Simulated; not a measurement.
# PtF₃ (doublet): from a generated start to a stationary point

Where does this start of PtF₃ (doublet) end when it is relaxed?

The runs use an electronic-structure code, Gaussian basis; UKS PBE0/def2-TZVP.

**1. The system as given**

4 atoms, charge 0, spin multiplicity 2.

Atoms are counted from 1 here; the program's logs count them from 0.

Bond lengths: Pt1–F2 1.875 Å, Pt1–F3 1.846 Å, Pt1–F4 1.846 Å. Angles: F2–Pt1–F3 99.2°, F2–Pt1–F4 99.2°, F3–Pt1–F4 161.6°.

The start was built by rule and, where that kept it together, relaxed with GFN2-xTB. Sticks and bond lists go by distance. No spin-orbit coupling is included. Elements past krypton take def2 core potentials.

**2. The run**

File in.yaml:

```yaml
crystal:
  periodic: [false, false, false]
  atoms:
    - {symbol: Pt, position_ang: [-0.096717, -0.000792, -0.004573]}
    - {symbol: F, position_ang: [1.775970, 0.014542, 0.083981]}
    - {symbol: F, position_ang: [-0.406194, 1.819253, -0.021645]}
    - {symbol: F, position_ang: [-0.376646, -1.825663, -0.015373]}
basis:
  gaussian: {orbitals: def2-TZVP}
magnetization: {spin_polarized: true, initial_magnetization: 1}
hamiltonian: {xc: pbe0}
relax: {f_tol: 0.004, max_steps: 80}
```

On the command line:

```sh
$ dft run in.yaml --threads 1 --pin off --events-out ev --progress --plain --max-ram 2176MiB
```

Output, shortened:

```text
Functional definition: PBE0
  name "PBE0"
  cite "Adamo & Barone, J. Chem. Phys. 110, 6158 (1999) doi:10.1063/1.478522"
  cite "Perdew, Burke & Ernzerhof, Phys. Rev. Lett. 77, 3865 (1996) doi:10.1103/PhysRevLett.77.3865"
  parent pbe
[...]
882 factors; their error is unknown
[...]
mean field -11391.75293158 eV, -418.6391986281 hartree, gradient 5.3e-6 eV, S^2 0.758031; 3 other end points of the search recorded, 0 dependent functions left out
[...]
reference -11391.75295762 eV, -418.6391995852 hartree; 23, 22 occupied and 110, 111 virtual orbitals, 882 factors
relax step   1: F+E_penalty+E_count = -11391.75293158 eV  Δ(F+E_penalty+E_count) = +0.000e0 eV  max|allowed force component| = 1.072e0 eV/Å  Δτ_max = 0.0000 Å  (130 SCF iters, accepted)
[...]
relax step   4: F+E_penalty+E_count = -11391.77680954 eV  Δ(F+E_penalty+E_count) = -7.054e-5 eV  max|allowed force component| = 1.416e-2 eV/Å  Δτ_max = 0.0019 Å  (67 SCF iters, accepted)
[...]
relax step   5: F+E_penalty+E_count = -11391.77681811 eV  Δ(F+E_penalty+E_count) = -8.572e-6 eV  max|allowed force component| = 1.195e-3 eV/Å  Δτ_max = 0.0011 Å  (71 SCF iters, accepted)
882 factors; their error is unknown
[...]
mean field -11391.77681811 eV, -418.6400764420 hartree, gradient 5.0e-6 eV, S^2 0.756663; 6 other end points of the search recorded, 0 dependent functions left out
[...]
reference -11391.77684414 eV, -418.6400773984 hartree; 23, 22 occupied and 110, 111 virtual orbitals, 882 factors
Total energy: -11391.77684414 eV, -418.6400773984 hartree
Atom 0 at    -0.057890    -0.000474    -0.002737 Å, force    -0.000389    -0.000003    -0.000018 eV/Å
Atom 1 at     1.781058     0.014584     0.084222 Å, force     0.000076     0.000001     0.000004 eV/Å
Atom 2 at    -0.428174     1.821811    -0.022688 Å, force     0.000166    -0.001193     0.000009 eV/Å
Atom 3 at    -0.398581    -1.828581    -0.016407 Å, force     0.000147     0.001195     0.000005 eV/Å
Dipole moment:    -0.323660    -0.002650    -0.015305 e Å
```

Wall time 54 s (1 thread of AMD EPYC 9R45, shared host); peak memory 0.44 GiB.

Along the way:

```tsv
step	energy from step 1 (eV)	largest force component (eV/Å)
1	0.0000	1.0716
2	-0.0209	0.3767
3	-0.0238	0.0581
4	-0.0239	0.0142
5	-0.0239	0.0012
```

Distances of close pairs at the start and the end, largest changes first:

```tsv
bond	before (Å)	after (Å)	change (Å)
Pt1–F2	1.875	1.841	-0.034
Pt1–F3	1.846	1.860	+0.013
Pt1–F4	1.846	1.860	+0.013
```

Mulliken charges at the end point, from the report:

```tsv
atom	value (e)
Pt1	1.04
F2	-0.31
F3	-0.36
F4	-0.36
```

At the end: Bond lengths: Pt1–F2 1.841 Å, Pt1–F3 1.860 Å, Pt1–F4 1.860 Å. Angles: F2–Pt1–F3 101.0°, F2–Pt1–F4 101.0°, F3–Pt1–F4 157.9°.

**3. Outcome**

```
                  quantity           value
                     steps               5
             energy gained        0.024 eV
shift from the start (rms)         0.025 Å
              total energy  -11391.7768 eV
             dipole moment          1.56 D
                      ⟨S²⟩           0.757
```

What this shows: The bonds of the start are those of the end. Pt1–F2 went from 1.875 to 1.841 Å. No vibrations were run, so this is a stationary point, not a proven minimum, and this spin need not be the ground state's.
